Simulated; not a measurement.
# SnP3: structure types compared, part 2 of 3

2 trial structures of SnP3 are relaxed, then compared.

DFT PBE, scalar-relativistic, plane waves, PAW. Earlier steps stand in the parts before.

### 5 A first look at the start (candidate B)

The input, input.yaml:

```yaml
crystal:
  lattice:
    - [4.5296628786, 0.0, 0.0]
    - [0.0, 4.5296628786, 0.0]
    - [0.0, 0.0, 4.5296628786]
  atoms:
    - { symbol: Sn, position: [0.0, 0.0, 0.0] }
    - { symbol: P, position: [0.5, 0.0, 0.0] }
    - { symbol: P, position: [0.0, 0.5, 0.0] }
    - { symbol: P, position: [0.0, 0.0, 0.5] }
basis:
  ecutwfc: 420
kpoints:
  mp_grid: { grid: [4, 4, 4] }
hamiltonian:
  xc: pbe
scf:
  occupations: { method: gaussian, width: 0.1 }
  lower_state_search: "off"
output:
  forces: true
  stress: true
  eigenvalues: true
```

Log (excerpt; [...] marks lines left out):

```text
Warning: RAYON_NUM_THREADS=1 ignored (pool sized by the plan → 1); use --threads N
[...]
Pseudopotentials: kind: paw
Pseudopotential: Sn, paw, valence charge 14, recommended cutoff 420 eV (normal), Sn.paw
Pseudopotential: P, paw, valence charge 5, recommended cutoff 420 eV (normal), P.paw
Functional definition: PBE
[...]
Crystal: 4 atoms, lattice volume = 92.939 Å³
[...]
  atom   4  P      0.00000000     0.00000000     0.00000000
[...]
--- Stress (GPa, compression-positive) ---
       32.989293      -0.000000       0.000000
        0.000000      32.989293       0.000000
        0.000000       0.000000      32.989293
  P = ⅓ Tr σ = 32.9893 GPa (329.893 kbar)
--- Band table (eV; the first three rows and the last of 10) ---
  k-point 0: bands = ["-15.9946", "-15.9946", "-15.5673", "-15.5673", "-15.5673", "-8.0430", "-1.7342", "-1.7342", "0.2238", "0.2238", "0.2238", "4.9210", "6.6383", "6.6383", "6.6383", "7.0805", "7.0805", "7.0805", "11.7198"]
[...]
```

Run time: 1.6 s. Hardware: 1 thread of an x86-64 CPU, shared host; peak memory 0.39 GiB.

The probe gives pressure 33.0 GPa, largest force 0.00 eV/Å, gap on this mesh none (metal). With stress or forces this large, a rough relaxation on a coarse mesh goes ahead of the careful one.

### 6 Coarse relaxation (candidate B)

Changes to input.yaml since step 5:

```diff
@@ -23 +23,6 @@
   eigenvalues: true
+relax:
+  adjacent_minimum: "off"
+  f_tol: 0.04
+  max_steps: 70
+  cell: { stress_tol: 0.4 }
```

Log:

```text
Warning: RAYON_NUM_THREADS=1 ignored (pool sized by the plan → 1); use --threads N
[... 9 set-up lines as earlier in the session ...]
Crystal: 4 atoms, lattice volume = 92.939 Å³
Basis set: ecut = 420 eV, 1839 PW (Γ), exchange–correlation on 64×64×64 points (8 copies of the dense FFT grid, shifted against one another)
Bands: 19, of which v1, the nominal top of the filled ones, is band 15 counted from 1 (14 counted from 0)
Symmetry: 48 space group operations
Space group: Pm-3m (ITA 221), of the structure as read, at distance tolerance 4.5e-5 Å
k-points: 10 of 64
[... 8 set-up lines as earlier in the session ...]
SCF iter   1: F=—  HF=-8282.157362 eV  |F-HF|=—  |Δ(HF+E_count)|=         —  Δρ=3.17e-3  dr2=7.97e-3  ethr=1.77e-3  ⟨swp⟩=9.5  Hψ=1306  notcnv=0
preconditioner: auto → LDOS  [insulator: Δε(μ)=0.211 eV  Ē_g=7.984 eV  σ=0.100 eV  W_gap=0.53  n_scr=18 (ndim 8)  ℏωp=16.8 eV  f_vac=0.080  D(μ)=2.51/eV (n_scr^D=18)  ε∞_Penn≈5.4  β→1.0]
SCF iter   2: F=—  HF=-8282.162232 eV  |F-HF|=—  |Δ(HF+E_count)|=   4.87e-3  Δρ=9.81e-4  dr2=7.48e-4  ethr=2.75e-5  ⟨swp⟩=2.7  Hψ=453  notcnv=0  defer=4
SCF iter   3: F=—  HF=-8282.162306 eV  |F-HF|=—  |Δ(HF+E_count)|=   7.33e-5  Δρ=3.80e-4  dr2=1.25e-4  ethr=2.58e-6  ⟨swp⟩=2.0  Hψ=321  notcnv=0  defer=4
SCF iter   4: F=—  HF=-8282.162304 eV  |F-HF|=—  |Δ(HF+E_count)|=   1.85e-6  Δρ=1.59e-4  dr2=2.66e-5  ethr=4.29e-7  ⟨swp⟩=2.1  Hψ=328  notcnv=0  defer=4
SCF iter   5: F=—  HF=-8282.162304 eV  |F-HF|=—  |Δ(HF+E_count)|=   7.75e-8  Δρ=5.00e-5  dr2=2.57e-6  ethr=9.19e-8  ⟨swp⟩=2.0  Hψ=316  notcnv=0  defer=4
SCF iter   6: F=-8282.162305 eV  HF=-8282.162305 eV  |F-HF|=3.74e-8  |Δ(HF+E_count)|=   1.41e-6  Δρ=9.38e-6  dr2=8.39e-8  ethr=3.45e-10  ⟨swp⟩=8.9  Hψ=1286  notcnv=0
SCF 1 converged in 6 iterations: F = -8282.162305 eV  dr2 = 8.39e-8
relax step   1: F+E_penalty+E_count = -8282.16230518 eV  Δ(F+E_penalty+E_count) = +0.000e0 eV  max|allowed force component| = 1.516e-30 eV/Å  Δτ_max = 0.0000 Å  P = +32.989 GPa  Ω = 92.939 Å³  (6 SCF iters, dr2 threshold 1.00e-7 eV, accepted)
Crystal: 4 atoms, lattice volume = 107.205 Å³
Basis set: ecut = 420 eV, 2103 PW (Γ), exchange–correlation on 64×64×64 points (8 copies of the dense FFT grid, shifted against one another)
[... 2 set-up lines as earlier in the session ...]
iter 1 solved again at ethr=2.07e-4 eV; its pass at ethr=3.10e-3 eV (dr2=6.01e-2 eV) is discarded
SCF iter   1: F=—  HF=-8284.200566 eV  |F-HF|=—  |Δ(HF+E_count)|=         —  Δρ=6.43e-3  dr2=6.03e-2  ethr=2.07e-4  ⟨swp⟩=1.3  Hψ=1522  notcnv=0
preconditioner: auto → LDOS  [insulator: Δε(μ)=0.193 eV  Ē_g=7.393 eV  σ=0.100 eV  W_gap=0.57  n_scr=18 (ndim 8)  ℏωp=15.6 eV  f_vac=0.111  D(μ)=3.02/eV (n_scr^D=18)  ε∞_Penn≈5.5  β→1.0]
SCF iter   2: F=—  HF=-8284.176607 eV  |F-HF|=—  |Δ(HF+E_count)|=   2.40e-2  Δρ=1.73e-3  dr2=2.50e-3  ethr=2.07e-4  ⟨swp⟩=2.0  Hψ=322  notcnv=0
SCF iter   3: F=—  HF=-8284.178352 eV  |F-HF|=—  |Δ(HF+E_count)|=   1.74e-3  Δρ=4.68e-4  dr2=4.93e-4  ethr=8.63e-6  ⟨swp⟩=3.0  Hψ=384  notcnv=0
SCF iter   4: F=—  HF=-8284.178362 eV  |F-HF|=—  |Δ(HF+E_count)|=   1.07e-5  Δρ=2.11e-4  dr2=4.31e-5  ethr=1.70e-6  ⟨swp⟩=2.0  Hψ=331  notcnv=0
SCF iter   5: F=—  HF=-8284.178374 eV  |F-HF|=—  |Δ(HF+E_count)|=   1.19e-5  Δρ=4.31e-5  dr2=1.68e-6  ethr=1.48e-7  ⟨swp⟩=2.1  Hψ=345  notcnv=0
SCF iter   6: F=-8284.178376 eV  HF=-8284.178376 eV  |F-HF|=1.38e-7  |Δ(HF+E_count)|=   1.80e-6  Δρ=8.77e-6  dr2=1.01e-7  ethr=1.38e-9  ⟨swp⟩=9.4  Hψ=1060  notcnv=0
SCF 2 converged in 6 iterations: F = -8284.178376 eV  dr2 = 1.01e-7
relax step   2: F+E_penalty+E_count = -8284.17837628 eV  Δ(F+E_penalty+E_count) = -2.016e0 eV  max|allowed force component| = 1.122e-30 eV/Å  Δτ_max = 0.0000 Å  P = +14.438 GPa  Ω = 107.205 Å³  energy of the carried Pulay correction = -6.111e-3 eV  (6 SCF iters, dr2 threshold 4.00e-7 eV, accepted)
Crystal: 4 atoms, lattice volume = 121.688 Å³
Basis set: ecut = 420 eV, 2373 PW (Γ), exchange–correlation on 64×64×64 points (8 copies of the dense FFT grid, shifted against one another)
iter 1 solved again at ethr=1.22e-4 eV; its pass at ethr=3.10e-3 eV (dr2=3.55e-2 eV) is discarded
SCF iter   1: F=—  HF=-8284.994038 eV  |F-HF|=—  |Δ(HF+E_count)|=         —  Δρ=4.80e-3  dr2=3.57e-2  ethr=1.22e-4  ⟨swp⟩=1.3  Hψ=1487  notcnv=0
preconditioner: auto → LDOS  [insulator: Δε(μ)=0.151 eV  Ē_g=6.910 eV  σ=0.100 eV  W_gap=0.59  n_scr=18 (ndim 8)  ℏωp=14.7 eV  f_vac=0.122  D(μ)=3.86/eV (n_scr^D=26)  ε∞_Penn≈5.5  β→1.0]
SCF iter   2: F=—  HF=-8284.980620 eV  |F-HF|=—  |Δ(HF+E_count)|=   1.34e-2  Δρ=1.27e-3  dr2=1.70e-3  ethr=1.22e-4  ⟨swp⟩=2.2  Hψ=294  notcnv=0
SCF iter   3: F=—  HF=-8284.981407 eV  |F-HF|=—  |Δ(HF+E_count)|=   7.87e-4  Δρ=3.78e-4  dr2=3.70e-4  ethr=5.87e-6  ⟨swp⟩=2.9  Hψ=356  notcnv=0
SCF iter   4: F=—  HF=-8284.981453 eV  |F-HF|=—  |Δ(HF+E_count)|=   4.64e-5  Δρ=1.77e-4  dr2=3.53e-5  ethr=1.27e-6  ⟨swp⟩=2.0  Hψ=331  notcnv=0
SCF iter   5: F=—  HF=-8284.981435 eV  |F-HF|=—  |Δ(HF+E_count)|=   1.81e-5  Δρ=3.46e-5  dr2=1.09e-6  ethr=1.22e-7  ⟨swp⟩=2.0  Hψ=331  notcnv=0
SCF iter   6: F=-8284.981437 eV  HF=-8284.981437 eV  |F-HF|=7.52e-8  |Δ(HF+E_count)|=   1.52e-6  Δρ=6.92e-6  dr2=7.30e-8  ethr=1.38e-9  ⟨swp⟩=8.9  Hψ=987  notcnv=0
SCF 3 converged in 6 iterations: F = -8284.981437 eV  dr2 = 7.30e-8
relax step   3: F+E_penalty+E_count = -8284.98143684 eV  Δ(F+E_penalty+E_count) = -8.031e-1 eV  max|allowed force component| = 9.429e-31 eV/Å  Δτ_max = 0.0000 Å  P = +4.466 GPa  Ω = 121.688 Å³  energy of the carried Pulay correction = -1.149e-2 eV  (6 SCF iters, dr2 threshold 4.00e-7 eV, accepted)
Crystal: 4 atoms, lattice volume = 131.658 Å³
Basis set: ecut = 420 eV, 2553 PW (Γ), exchange–correlation on 64×64×64 points (8 copies of the dense FFT grid, shifted against one another)
iter 1 solved again at ethr=3.05e-5 eV; its pass at ethr=3.10e-3 eV (dr2=8.83e-3 eV) is discarded
SCF iter   1: F=—  HF=-8285.123290 eV  |F-HF|=—  |Δ(HF+E_count)|=         —  Δρ=2.35e-3  dr2=8.44e-3  ethr=3.05e-5  ⟨swp⟩=2.7  Hψ=1413  notcnv=0
preconditioner: auto → LDOS  [insulator: Δε(μ)=0.116 eV  Ē_g=6.627 eV  σ=0.100 eV  W_gap=0.55  n_scr=18 (ndim 8)  ℏωp=14.1 eV  f_vac=0.127  D(μ)=5.20/eV (n_scr^D=32)  ε∞_Penn≈5.5  β→1.0]
SCF iter   2: F=—  HF=-8285.120635 eV  |F-HF|=—  |Δ(HF+E_count)|=   2.66e-3  Δρ=7.52e-4  dr2=5.85e-4  ethr=2.91e-5  ⟨swp⟩=2.1  Hψ=285  notcnv=0
SCF iter   3: F=—  HF=-8285.120821 eV  |F-HF|=—  |Δ(HF+E_count)|=   1.86e-4  Δρ=2.10e-4  dr2=1.31e-4  ethr=2.02e-6  ⟨swp⟩=2.0  Hψ=294  notcnv=0
SCF iter   4: F=—  HF=-8285.120930 eV  |F-HF|=—  |Δ(HF+E_count)|=   1.09e-4  Δρ=1.31e-4  dr2=3.61e-5  ethr=4.51e-7  ⟨swp⟩=2.2  Hψ=324  notcnv=0
SCF iter   5: F=—  HF=-8285.120918 eV  |F-HF|=—  |Δ(HF+E_count)|=   1.18e-5  Δρ=2.51e-5  dr2=1.60e-6  ethr=1.24e-7  ⟨swp⟩=2.1  Hψ=311  notcnv=0
SCF iter   6: F=-8285.120918 eV  HF=-8285.120918 eV  |F-HF|=7.84e-9  |Δ(HF+E_count)|=   1.77e-8  Δρ=6.44e-6  dr2=5.40e-8  ethr=1.38e-9  ⟨swp⟩=7.9  Hψ=1016  notcnv=0
SCF 4 converged in 6 iterations: F = -8285.120918 eV  dr2 = 5.40e-8
relax step   4: F+E_penalty+E_count = -8285.12091843 eV  Δ(F+E_penalty+E_count) = -1.395e-1 eV  max|allowed force component| = 6.779e-31 eV/Å  Δτ_max = 0.0000 Å  P = +0.416 GPa  Ω = 131.658 Å³  energy of the carried Pulay correction = -1.480e-2 eV  (6 SCF iters, dr2 threshold 4.00e-7 eV, accepted)
Crystal: 4 atoms, lattice volume = 132.994 Å³
iter 1 solved again at ethr=2.19e-7 eV; its pass at ethr=3.10e-3 eV (dr2=6.34e-5 eV) is discarded
SCF iter   1: F=—  HF=-8285.122083 eV  |F-HF|=—  |Δ(HF+E_count)|=         —  Δρ=2.15e-4  dr2=6.71e-5  ethr=2.19e-7  ⟨swp⟩=3.5  Hψ=1412  notcnv=0
preconditioner: auto → LDOS  [insulator: Δε(μ)=0.109 eV  Ē_g=6.595 eV  σ=0.100 eV  W_gap=0.54  n_scr=18 (ndim 8)  ℏωp=14.0 eV  f_vac=0.126  D(μ)=5.86/eV (n_scr^D=56)  ε∞_Penn≈5.5  β→1.0]
SCF iter   2: F=—  HF=-8285.122182 eV  |F-HF|=—  |Δ(HF+E_count)|=   9.85e-5  Δρ=5.96e-5  dr2=5.11e-6  ethr=2.19e-7  ⟨swp⟩=2.0  Hψ=276  notcnv=0
SCF iter   3: F=—  HF=-8285.122183 eV  |F-HF|=—  |Δ(HF+E_count)|=   1.43e-6  Δρ=1.99e-5  dr2=1.03e-6  ethr=1.38e-9  ⟨swp⟩=7.9  Hψ=979  notcnv=0
SCF iter   4: F=-8285.122183 eV  HF=-8285.122183 eV  |F-HF|=1.03e-7  |Δ(HF+E_count)|=   3.05e-8  Δρ=7.97e-6  dr2=9.65e-8  ethr=1.38e-9  ⟨swp⟩=6.0  Hψ=881  notcnv=0
SCF 5 converged in 4 iterations: F = -8285.122183 eV  dr2 = 9.65e-8
relax step   5: F+E_penalty+E_count = -8285.12218294 eV  Δ(F+E_penalty+E_count) = -1.265e-3 eV  max|allowed force component| = 7.026e-31 eV/Å  Δτ_max = 0.0000 Å  P = -0.007 GPa  Ω = 132.994 Å³  energy of the carried Pulay correction = -1.522e-2 eV  (4 SCF iters, dr2 threshold 4.00e-7 eV, accepted)
Basis set: ecut = 420 eV, 2553 PW (Γ), exchange–correlation on 72×72×72 points (8 copies of the dense FFT grid, shifted against one another)
[... 1 set-up line as earlier in the session ...]
iter 1 solved again at ethr=8.84e-7 eV; its pass at ethr=3.10e-3 eV (dr2=2.56e-4 eV) is discarded
SCF iter   1: F=—  HF=-8285.174188 eV  |F-HF|=—  |Δ(HF+E_count)|=         —  Δρ=5.57e-4  dr2=5.43e-5  ethr=8.84e-7  ⟨swp⟩=4.2  Hψ=1767  notcnv=0
preconditioner: auto → LDOS  [insulator: Δε(μ)=0.108 eV  Ē_g=6.595 eV  σ=0.100 eV  W_gap=0.54  n_scr=18 (ndim 8)  ℏωp=14.0 eV  f_vac=0.129  D(μ)=5.89/eV (n_scr^D=56)  ε∞_Penn≈5.5  β→1.0]
SCF iter   2: F=—  HF=-8285.174555 eV  |F-HF|=—  |Δ(HF+E_count)|=   3.67e-4  Δρ=4.40e-5  dr2=1.18e-6  ethr=1.87e-7  ⟨swp⟩=2.0  Hψ=332  notcnv=0
SCF iter   3: F=—  HF=-8285.174557 eV  |F-HF|=—  |Δ(HF+E_count)|=   2.57e-6  Δρ=1.96e-5  dr2=4.13e-7  ethr=4.06e-9  ⟨swp⟩=2.0  Hψ=335  notcnv=0
SCF iter   4: F=—  HF=-8285.174557 eV  |F-HF|=—  |Δ(HF+E_count)|=   2.32e-7  Δρ=4.46e-6  dr2=2.61e-8  ethr=1.42e-9  ⟨swp⟩=2.0  Hψ=299  notcnv=0
SCF iter   5: F=-8285.174557 eV  HF=-8285.174557 eV  |F-HF|=6.98e-10  |Δ(HF+E_count)|=   9.05e-9  Δρ=9.01e-7  dr2=1.52e-9  ethr=8.83e-12  ⟨swp⟩=8.2  Hψ=1003  notcnv=0
SCF 6 converged in 5 iterations: F = -8285.174557 eV  dr2 = 1.52e-9
relax step   6: F+E_penalty+E_count = -8285.17455721 eV  Δ(F+E_penalty+E_count) = -5.237e-2 eV  max|allowed force component| = 3.887e-30 eV/Å  Δτ_max = 0.0000 Å  P = +0.442 GPa  Ω = 132.994 Å³  stress off target by 4.42e-1 GPa  SCF on the basis re-selected at this cell (its energy is not comparable with the rows above)  (5 SCF iters)
basis re-selected at this cell: Δ(F+E_penalty+E_count) = -5.237e-2 eV, ΔP = +0.449 GPa vs the last step (what re-selecting the basis moved, of the pressure what is left beyond the Pulay correction that the steps carried, after the strain that the cell walked since its last selection, with what the two solves' SCF thresholds leave and, on support functions, any second-order correction that the steps lacked; it is no measure of the basis error at this ecutwfc). The dense FFT grid was sized anew with the basis: this SCF ran on 36×36×36 points, the steps before it on 32×32×32, so part of this shift can come from that change (see relax.cell in the input reference). This SCF's stress stands 4.42e-1 GPa from its target on what of the cell is left free (relax.cell.stress_tol is 4.00e-1 GPa) and its largest allowed force component is 3.89e-30 eV/Å (relax.f_tol is 4.00e-2 eV/Å): not within both, so this SCF does not close the relaxation
Crystal: 4 atoms, lattice volume = 134.408 Å³
Basis set: ecut = 420 eV, 2601 PW (Γ), exchange–correlation on 72×72×72 points (8 copies of the dense FFT grid, shifted against one another)
iter 1 solved again at ethr=1.58e-7 eV; its pass at ethr=3.10e-3 eV (dr2=4.59e-5 eV) is discarded
SCF iter   1: F=—  HF=-8285.176531 eV  |F-HF|=—  |Δ(HF+E_count)|=         —  Δρ=2.01e-4  dr2=6.16e-5  ethr=1.58e-7  ⟨swp⟩=3.9  Hψ=1447  notcnv=0
preconditioner: auto → LDOS  [insulator: Δε(μ)=0.105 eV  Ē_g=6.557 eV  σ=0.100 eV  W_gap=0.53  n_scr=18 (ndim 8)  ℏωp=14.0 eV  f_vac=0.130  D(μ)=6.15/eV (n_scr^D=56)  ε∞_Penn≈5.5  β→1.0]
SCF iter   2: F=—  HF=-8285.176496 eV  |F-HF|=—  |Δ(HF+E_count)|=   3.56e-5  Δρ=5.58e-5  dr2=4.82e-6  ethr=1.58e-7  ⟨swp⟩=2.0  Hψ=278  notcnv=0
SCF iter   3: F=—  HF=-8285.176497 eV  |F-HF|=—  |Δ(HF+E_count)|=   9.36e-7  Δρ=1.96e-5  dr2=9.52e-7  ethr=1.38e-9  ⟨swp⟩=8.5  Hψ=1017  notcnv=0
SCF iter   4: F=-8285.176496 eV  HF=-8285.176497 eV  |F-HF|=7.86e-8  |Δ(HF+E_count)|=   8.02e-8  Δρ=7.98e-6  dr2=8.77e-8  ethr=1.38e-9  ⟨swp⟩=5.9  Hψ=871  notcnv=0
SCF 7 converged in 4 iterations: F = -8285.176496 eV  dr2 = 8.77e-8
relax step   7: F+E_penalty+E_count = -8285.17649647 eV  Δ(F+E_penalty+E_count) = -1.939e-3 eV  max|allowed force component| = 4.548e-30 eV/Å  Δτ_max = 0.0000 Å  P = +0.055 GPa  Ω = 134.408 Å³  energy of the carried Pulay correction = -2.332e-4 eV  (4 SCF iters, dr2 threshold 4.00e-7 eV, accepted)
iter 1 solved again at ethr=6.87e-7 eV; its pass at ethr=3.10e-3 eV (dr2=1.99e-4 eV) is discarded
SCF iter   1: F=—  HF=-8285.176760 eV  |F-HF|=—  |Δ(HF+E_count)|=         —  Δρ=1.05e-5  dr2=9.07e-8  ethr=6.87e-7  ⟨swp⟩=4.7  Hψ=1830  notcnv=0
eigensolver tolerance schedule: the retry pair's looser diagonalisation over-reported the residual by 2195.20 of it (diagonalisation noise at 0.95 of the residual, at the tolerance the schedule requests for it); recorded, not acted on — ethr = c·dr2/N_el stays at c = 1.0e-1
preconditioner: auto → LDOS  [insulator: Δε(μ)=0.105 eV  Ē_g=6.557 eV  σ=0.100 eV  W_gap=0.53  n_scr=18 (ndim 8)  ℏωp=14.0 eV  f_vac=0.130  D(μ)=6.17/eV (n_scr^D=56)  ε∞_Penn≈5.5  β→1.0]
SCF iter   2: F=—  HF=-8285.176740 eV  |F-HF|=—  |Δ(HF+E_count)|=   2.04e-5  Δρ=2.83e-6  dr2=1.43e-8  ethr=3.13e-10  ⟨swp⟩=3.3  Hψ=420  notcnv=0
SCF iter   3: F=-8285.176740 eV  HF=-8285.176740 eV  |F-HF|=1.33e-10  |Δ(HF+E_count)|=   3.69e-9  Δρ=1.09e-6  dr2=2.12e-9  ethr=8.83e-12  ⟨swp⟩=8.7  Hψ=1010  notcnv=0
SCF 8 converged in 3 iterations: F = -8285.176740 eV  dr2 = 2.12e-9
relax step   8: F+E_penalty+E_count = -8285.17673964 eV  Δ(F+E_penalty+E_count) = -2.432e-4 eV  max|allowed force component| = 3.053e-30 eV/Å  Δτ_max = 0.0000 Å  P = +0.053 GPa  Ω = 134.408 Å³  stress off target by 5.32e-2 GPa  SCF on the basis re-selected at this cell (its energy is not comparable with the rows above)  (3 SCF iters)
basis re-selected at this cell: Δ(F+E_penalty+E_count) = -2.432e-4 eV, ΔP = -0.002 GPa vs the last step (what re-selecting the basis moved, of the pressure what is left beyond the Pulay correction that the steps carried, after the strain that the cell walked since its last selection, with what the two solves' SCF thresholds leave and, on support functions, any second-order correction that the steps lacked; it is no measure of the basis error at this ecutwfc). This SCF's stress stands 5.32e-2 GPa from its target on what of the cell is left free (relax.cell.stress_tol is 4.00e-1 GPa) and its largest allowed force component is 3.05e-30 eV/Å (relax.f_tol is 4.00e-2 eV/Å): within both
SCF converged after 3 iterations
Free energy (F): -8285.176740 eV
Harris-Foulkes:  -8285.176740 eV  (|F-HF|=1.33e-10)
Internal energy: -8285.145882 eV  (E = F + TS)
E sigma→0 (E₀):  -8285.161311 eV
Entropy (-TS):   -0.030857 eV (-7.714 meV/atom)
Fermi energy:    2.825061 eV
--- Per-component energies (eV) ---
  E_band       = -224.934767
  E_kinetic    = 385.559709
  E_local      = -2119.887330  (includes V_loc(G=0)·N_el)
  E_nonlocal   = 70.910742
  E_hartree    = 1043.987665
  E_xc         = -557.806372
  E_vxc        = -266.380147  (∫ρ·V_xc dr)
  E_paw        = -5847.724255  (= ΣΔE_a)
  E_vpaw       = -383.112849  (= ΣTr[D̂ρ^β])
  E_aug_tail   = 0.000010  (compensation charges beyond the density's cutoff)
  E_ewald      = -1260.186052
  E_smearing   = -0.030857  (= −TS)
  E_closure    = 0.000000  (closes the sum)
  Σ components = -8285.176740   (vs F -8285.176740, Δ=0.00e0)
--- Forces (eV/Å), atoms counted from 1 ---
  atom   1  Sn    -0.00000000     0.00000000     0.00000000
  atom   2  P     -0.00000000    -0.00000000     0.00000000
  atom   3  P     -0.00000000    -0.00000000    -0.00000000
  atom   4  P      0.00000000    -0.00000000    -0.00000000
  max |Σ_I F_I| component: 4.62e-30 eV/Å
--- Stress (GPa, compression-positive) ---
        0.053175      -0.000000      -0.000000
       -0.000000       0.053175      -0.000000
       -0.000000      -0.000000       0.053175
  P = ⅓ Tr σ = 0.0532 GPa (0.532 kbar)
--- Band table (eV; the first three rows and the last of 10) ---
  k-point 0: bands = ["-18.8477", "-18.8477", "-18.7087", "-18.7087", "-18.7087", "-9.1948", "-5.6946", "-5.6946", "-1.6992", "-1.6992", "-1.6992", "0.0614", "2.9723", "2.9723", "2.9723", "3.1807", "3.1807", "3.1807", "7.9269"]
  k-point 1: bands = ["-18.8477", "-18.8419", "-18.7091", "-18.7091", "-18.7087", "-8.9803", "-6.3300", "-5.6803", "-1.8963", "-1.5890", "-1.5890", "1.2433", "2.6081", "2.6081", "2.7562", "3.1119", "3.1119", "3.2386", "8.5213"]
  k-point 2: bands = ["-18.8476", "-18.8360", "-18.7095", "-18.7095", "-18.7087", "-8.6616", "-6.9996", "-5.6658", "-1.9368", "-1.4652", "-1.4652", "1.6695", "2.2138", "2.2138", "2.5623", "3.1202", "3.1202", "5.0435", "6.6324"]
  k-point 9: bands = ["-18.8299", "-18.8299", "-18.7103", "-18.7103", "-18.7103", "-6.8920", "-6.8920", "-6.8920", "-6.3362", "0.6938", "0.6938", "0.6938", "2.9148", "2.9148", "4.3133", "4.3133", "4.3133", "5.7223", "5.7223"]
--- Relaxed structure (6 steps of the walk, 6 accepted, 2 SCFs on fresh bases) ---
  F+E_penalty+E_count = -8285.17673964 eV   max|allowed force component| = 3.053e-30 eV/Å   (the final SCF, on the basis selected at the relaxed cell)
  cell:  # Å, volume = 134.4079 Å³
    - [5.122417002638721, -1.5367316014589818e-33, 8.345696425678021e-34]
    - [5.175936725540696e-34, 5.122417002638721, -2.5679065925163143e-34]
    - [8.345696425678021e-34, -2.5679065925163143e-34, 5.122417002638721]
  atoms:
    - { symbol: Sn, position: [1.0034399788808621e-37, 6.055241252542214e-39, -5.190206787321478e-39] }
    - { symbol: P, position: [0.49999999999999994, 1.6435654826839338e-38, 1.7300689291128486e-39] }
    - { symbol: P, position: [3.4601378566754936e-39, 0.49999999999999994, 1.7300689291021575e-39] }
    - { symbol: P, position: [-1.0380413573971482e-38, -1.2196985950376013e-37, 0.49999999999999994] }
```

It took 13 s on 1 thread of an x86-64 CPU, shared host; peak memory 0.42 GiB.

The steps of the relaxation:

| step | E - E(step 1) (eV/cell) | largest force component (eV/Å) | pressure (GPa) | volume (Å³) |
| --- | --- | --- | --- | --- |
| 1 | 0.0000 | 0.0000 | 32.99 | 92.94 |
| 2 | -2.0161 | 0.0000 | 14.44 | 107.20 |
| 3 | -2.8191 | 0.0000 | 4.47 | 121.69 |
| 4 | -2.9586 | 0.0000 | 0.42 | 131.66 |
| 5 | -2.9599 | 0.0000 | -0.01 | 132.99 |
| 6 | -3.0123 | 0.0000 | 0.44 | 132.99 |
| 7 | -3.0142 | 0.0000 | 0.05 | 134.41 |
| 8 | -3.0144 | 0.0000 | 0.05 | 134.41 |

Step 1 is the start. Steps 6, 8 each repeat the geometry before them on a plane-wave basis chosen anew, so the energy can jump there without any move.

|  | before | after | change |
| --- | --- | --- | --- |
| a (Å) | 4.530 | 5.122 | +13.1 % |
| b (Å) | 4.530 | 5.122 | +13.1 % |
| c (Å) | 4.530 | 5.122 | +13.1 % |
| volume (Å³/atom) | 23.23 | 33.60 | +44.6 % |
| shortest distance (Å) | 2.265 | 2.561 | +13.1 % |
| space group (0.01 Å) | Pm-3m | Pm-3m | same |

Forces and stress were held to the start's 48 operations: a distortion of lower symmetry was not tested.

(Part 2 of 3 ends here.)
